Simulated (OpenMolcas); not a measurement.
# Au⁶⁺ among point charges: CASSCF and CASPT2 levels and susceptibility, part 2 of 2

How does a field of 2 point charges split the states of Au⁶⁺, and what χT follows?

OpenMolcas 26.06; ANO-RCC-VDZP, DKH2, active space 5 electrons in 5 orbitals (5d), orbitals: per spin and parity. Surroundings: 2 point charges of -1 e arranged as a linear pair (D∞h), 2.03 Å from the ion. The steps go on from the part before.

## Step 7: CASPT2: IPEA 0.25, imaginary shift 0.1 (closed shells correlated: 5s 5p)

The input, a.inp:

```
>>> COPY JOB001 $Project.JobIph
&CASPT2
Multistate=1 1
Frozen=14 16
IPEA=0.25
Imaginary=0.1
MaxIter=60
WThr=0.0 0.3 0.05
PrWF=0.5
NoMix
>>> COPY JOB002 $Project.JobIph
&CASPT2
Multistate=24 1 2 3 4 5 6 7 8 9 10 11 12 13 14 15 16 17 18 19 20 21 22
23 24
NoMult
Frozen=14 16
IPEA=0.25
Imaginary=0.1
MaxIter=60
WThr=0.0 0.3 0.05
PrWF=0.5
NoMix
>>> COPY JOB003 $Project.JobIph
&CASPT2
Multistate=75 1 2 3 4 5 6 7 8 9 10 11 12 13 14 15 16 17 18 19 20 21 22
23 24 25 26 27 28 29 30 31 32 33 34 35 36 37 38 39 40 41 42 43 44 45 46
47 48 49 50 51 52 53 54 55 56 57 58 59 60 61 62 63 64 65 66 67 68 69 70
71 72 73 74 75
NoMult
Frozen=14 16
IPEA=0.25
Imaginary=0.1
MaxIter=60
WThr=0.0 0.3 0.05
PrWF=0.5
NoMix
```

The log of the run:

```text
Orbital specifications:
      -----------------------

      Symmetry species                           1   2
                                                ag  au
      Frozen orbitals                           14  16
      Inactive orbitals                          1   3
      Active orbitals                            5   0
      Secondary orbitals                         7  13
      Deleted orbitals                           0   0
      Number of basis functions                 27  32
Type of calculation                        SS-CASPT2
      Fock operator                              state-specific
      IPEA shift                                 0.25
      Real shift                                 0.00
      Imaginary shift                            0.10
      The input orbitals will be transformed to quasi-canonical
Reference energy:      -18988.0728949192
      E2 (Non-variational):      -0.1460006034
      Shift correction:          -0.0000505336
      E2 (Variational):          -0.1460511371
      Total energy:          -18988.2189460563
      Residual norm:              0.0000005528
      Reference weight:           0.97419
      Contributions to the CASPT2 correlation energy
      Active & Virtual Only:         -0.0314188925
      One Inactive Excited:          -0.0775462453
      Two Inactive Excited:          -0.0370354656
::    CASPT2 Root  1     Total energy: -18988.21894606
Orbital specifications:
      -----------------------

      Symmetry species                           1   2
                                                ag  au
      Frozen orbitals                           14  16
      Inactive orbitals                          1   3
      Active orbitals                            5   0
      Secondary orbitals                         7  13
      Deleted orbitals                           0   0
      Number of basis functions                 27  32
Type of calculation                        SS-CASPT2
      Fock operator                              state-specific
      IPEA shift                                 0.25
      Real shift                                 0.00
      Imaginary shift                            0.10
      The input orbitals will be transformed to quasi-canonical
Reference energy:      -18987.9349734850
      E2 (Non-variational):      -0.1533976394
      Shift correction:          -0.0000560903
      E2 (Variational):          -0.1534537297
      Total energy:          -18988.0884272147
      Residual norm:              0.0000002353
      Reference weight:           0.97254
      Contributions to the CASPT2 correlation energy
      Active & Virtual Only:         -0.0338443945
      One Inactive Excited:          -0.0823160752
      Two Inactive Excited:          -0.0372371696
Reference energy:      -18987.9349734850
      E2 (Non-variational):      -0.1533981175
      Shift correction:          -0.0000560906
      E2 (Variational):          -0.1534542082
      Total energy:          -18988.0884276932
      Residual norm:              0.0000002353
      Reference weight:           0.97254
      Contributions to the CASPT2 correlation energy
      Active & Virtual Only:         -0.0338443906
      One Inactive Excited:          -0.0823165594
      Two Inactive Excited:          -0.0372371675
::    CASPT2 Root  1     Total energy: -18988.08842721
::    CASPT2 Root  2     Total energy: -18988.08842769
::    CASPT2 Root  3     Total energy: -18988.08600496
::    CASPT2 Root  4     Total energy: -18988.08600502
::    CASPT2 Root  5     Total energy: -18988.08321187
::    CASPT2 Root  6     Total energy: -18988.08321187
::    CASPT2 Root  7     Total energy: -18988.07980050
::    CASPT2 Root  8     Total energy: -18988.07998128
::    CASPT2 Root  9     Total energy: -18988.07997423
::    CASPT2 Root 10     Total energy: -18988.07644797
::    CASPT2 Root 11     Total energy: -18988.07644796
::    CASPT2 Root 12     Total energy: -18988.06194444
::    CASPT2 Root 13     Total energy: -18988.06194447
::    CASPT2 Root 14     Total energy: -18988.06217028
::    CASPT2 Root 15     Total energy: -18988.05128134
::    CASPT2 Root 16     Total energy: -18988.03847953
::    CASPT2 Root 17     Total energy: -18988.03847953
::    CASPT2 Root 18     Total energy: -18987.99226393
::    CASPT2 Root 19     Total energy: -18987.98612731
::    CASPT2 Root 20     Total energy: -18987.98612731
::    CASPT2 Root 21     Total energy: -18987.98557384
::    CASPT2 Root 22     Total energy: -18987.98557384
::    CASPT2 Root 23     Total energy: -18987.97305250
::    CASPT2 Root 24     Total energy: -18987.97305071
Orbital specifications:
      -----------------------

      Symmetry species                           1   2
                                                ag  au
      Frozen orbitals                           14  16
      Inactive orbitals                          1   3
      Active orbitals                            5   0
      Secondary orbitals                         7  13
      Deleted orbitals                           0   0
      Number of basis functions                 27  32
Type of calculation                        SS-CASPT2
      Fock operator                              state-specific
      IPEA shift                                 0.25
      Real shift                                 0.00
      Imaginary shift                            0.10
      The input orbitals will be transformed to quasi-canonical
Reference energy:      -18987.8673862327
      E2 (Non-variational):      -0.1526904978
      Shift correction:          -0.0000544248
      E2 (Variational):          -0.1527449226
      Total energy:          -18988.0201311553
      Residual norm:              0.0000001212
      Reference weight:           0.97276
      Contributions to the CASPT2 correlation energy
      Active & Virtual Only:         -0.0310428325
      One Inactive Excited:          -0.0894580805
      Two Inactive Excited:          -0.0321895848
Reference energy:      -18987.8672251116
      E2 (Non-variational):      -0.1530547875
      Shift correction:          -0.0000550327
      E2 (Variational):          -0.1531098202
      Total energy:          -18988.0203349319
      Residual norm:              0.0000001239
      Reference weight:           0.97259
      Contributions to the CASPT2 correlation energy
      Active & Virtual Only:         -0.0311736320
      One Inactive Excited:          -0.0896427177
      Two Inactive Excited:          -0.0322384379
::    CASPT2 Root  1     Total energy: -18988.02013116
::    CASPT2 Root  2     Total energy: -18988.02033493
::    CASPT2 Root  3     Total energy: -18988.02033493
::    CASPT2 Root  4     Total energy: -18988.02014287
::    CASPT2 Root  5     Total energy: -18988.02014416
::    CASPT2 Root  6     Total energy: -18988.01962110
::    CASPT2 Root  7     Total energy: -18988.01962110
::    CASPT2 Root  8     Total energy: -18988.01951176
::    CASPT2 Root  9     Total energy: -18988.01950359
::    CASPT2 Root 10     Total energy: -18988.01877033
::    CASPT2 Root 11     Total energy: -18988.01876931
::    CASPT2 Root 12     Total energy: -18988.01664746
::    CASPT2 Root 13     Total energy: -18988.01664746
::    CASPT2 Root 14     Total energy: -18988.00642766
::    CASPT2 Root 15     Total energy: -18988.00642765
::    CASPT2 Root 16     Total energy: -18988.00565287
::    CASPT2 Root 17     Total energy: -18988.00565107
::    CASPT2 Root 18     Total energy: -18988.00374989
::    CASPT2 Root 19     Total energy: -18988.00202627
::    CASPT2 Root 20     Total energy: -18987.99879967
::    CASPT2 Root 21     Total energy: -18987.99880325
::    CASPT2 Root 22     Total energy: -18987.99523494
::    CASPT2 Root 23     Total energy: -18987.99523703
::    CASPT2 Root 24     Total energy: -18987.99690354
::    CASPT2 Root 25     Total energy: -18987.99690354
::    CASPT2 Root 26     Total energy: -18987.99367034
::    CASPT2 Root 27     Total energy: -18987.99367446
::    CASPT2 Root 28     Total energy: -18987.99021898
::    CASPT2 Root 29     Total energy: -18987.99024141
::    CASPT2 Root 30     Total energy: -18987.98786009
```

Time for this run: 8 s (1 thread of Arm Neoverse V1, shared host).

SS-CASPT2: lowest energy less the reference's lowest, -0.1461 hartree; reference weights 0.967 to 0.974.

States without spin-orbit coupling:

```tsv
state	degeneracy	E (cm-1)	free-ion L (%)
6Sigma	1	0	S (100)
4Delta	2	28646	G (86)
4Phi	2	29177	G (95)
4Pi	2	29790	G (95)
4Gamma	2	30500	G (100)
4Sigma	1	30539	G (100)
4Pi	2	31275	P (55)
4Sigma	1	34408	P (100)
4Delta	2	34458	D (84)
4Sigma	1	36798	D (100)
4Pi	2	39608	D (53)
2Pi	2	43590	I (97)
2Gamma	2	43632	I (90)
2Sigma	1	43635	I (97)
2H	2	43747	I (93)
2Delta	2	43772	I (97)
2Phi	2	43934	I (96)
2I	2	44399	I (100)
2Pi	2	46642	D (64)
2Delta	2	46813	D (54)
2Sigma	1	47230	F (84)
2Sigma	1	47608	D (98)
2Phi	2	48316	F (95)
2Pi	2	48733	F (46)
```

With spin-orbit coupling:

```csv
E (cm-1),Degeneracy,2S+1,g
0,2,6,0.00 0.00 9.28
590,2,6,0.00 0.00 5.65
890,2,6,1.90 5.69 5.69
17690,2,4,0.00 0.00 5.93
20620,2,4,0.00 0.00 3.48
23050,2,4,1.22 3.03 3.03
25980,2,4,0.00 0.00 8.89
26730,2,4,0.00 0.00 3.24
28580,2,4,0.00 0.00 5.76
29450,2,4,0.00 0.00 11.35
29890,2,4,0.58 3.31 3.31
30010,2,4,0.00 0.00 8.70
30460,2,4,0.00 0.00 6.49
31090,2,4,0.00 0.00 3.16
31140,2,4,0.00 0.00 4.10
31150,2,4,1.03 6.09 6.09
31640,2,4,0.89 1.71 1.71
31770,2,4,0.00 0.00 13.17
32340,2,4,0.00 0.00 5.89
33340,2,4,0.00 0.00 3.51
33370,2,4,1.05 1.89 1.89
33910,2,4,0.00 0.00 9.93
34040,2,4,0.00 0.00 4.27
34270,2,4,0.00 0.00 6.72
```

Powder χT (cm³ K/mol): 2.70 at 2 K, 2.71 at 5 K, 2.72 at 10 K, 2.75 at 20 K, 2.82 at 50 K, 2.95 at 100 K, 3.07 at 150 K, 3.19 at 200 K, 3.29 at 250 K, 3.37 at 300 K.

## Step 8: The methods side by side

A. CASSCF
B. SS-CASPT2, IPEA 0.25, imaginary shift 0.1 (closed shells correlated: 5s 5p)

```tsv
method	ground state	first gap with spin-orbit (cm-1)	χT at 300 K
A	6Sigma	499.7	3.55
B	6Sigma	592.2	3.37
```

## Step 9: Results

The summary covers parts 1 to 2.

| quantity | value |
| --- | --- |
| method | SS-CASPT2, IPEA 0.25, imaginary shift 0.1 (closed shells correlated: 5s 5p) |
| spin-free ground state | 6Sigma, 1-fold in its orbital part |
| lowest level | 2-fold, g = 0.00, 0.00, 9.28 |
| next level | 592.2 cm⁻¹ |
| χT at 300 K | 3.37 cm³ K/mol |
| effective moment at 300 K | 5.19 μB |

Cost by method:

```tsv
method	time of its own steps	time with the reference
A. CASSCF	25 s	25 s
B. SS-CASPT2, IPEA 0.25, imaginary shift 0.1, +5s 5p	8 s	33 s
```

Times are of one thread on a shared host.

In words: The spin-free ground state (6Sigma) comes to 100 % from free-ion S terms and keeps the highest spin of the shell. χT at 300 K is 3.37, against 4.39 cm³ K/mol for the spin alone, so spin-orbit coupling lowers it. An active space of the d shell alone favours high spin; real ions in strong fields can be low spin. The field of point charges can differ much from that of real complexes. With metal d orbitals alone active, the gaps between spin states are rough; where two lie within a few thousand cm-1, their order is open. This is an electrostatic model: the charges have no orbitals.
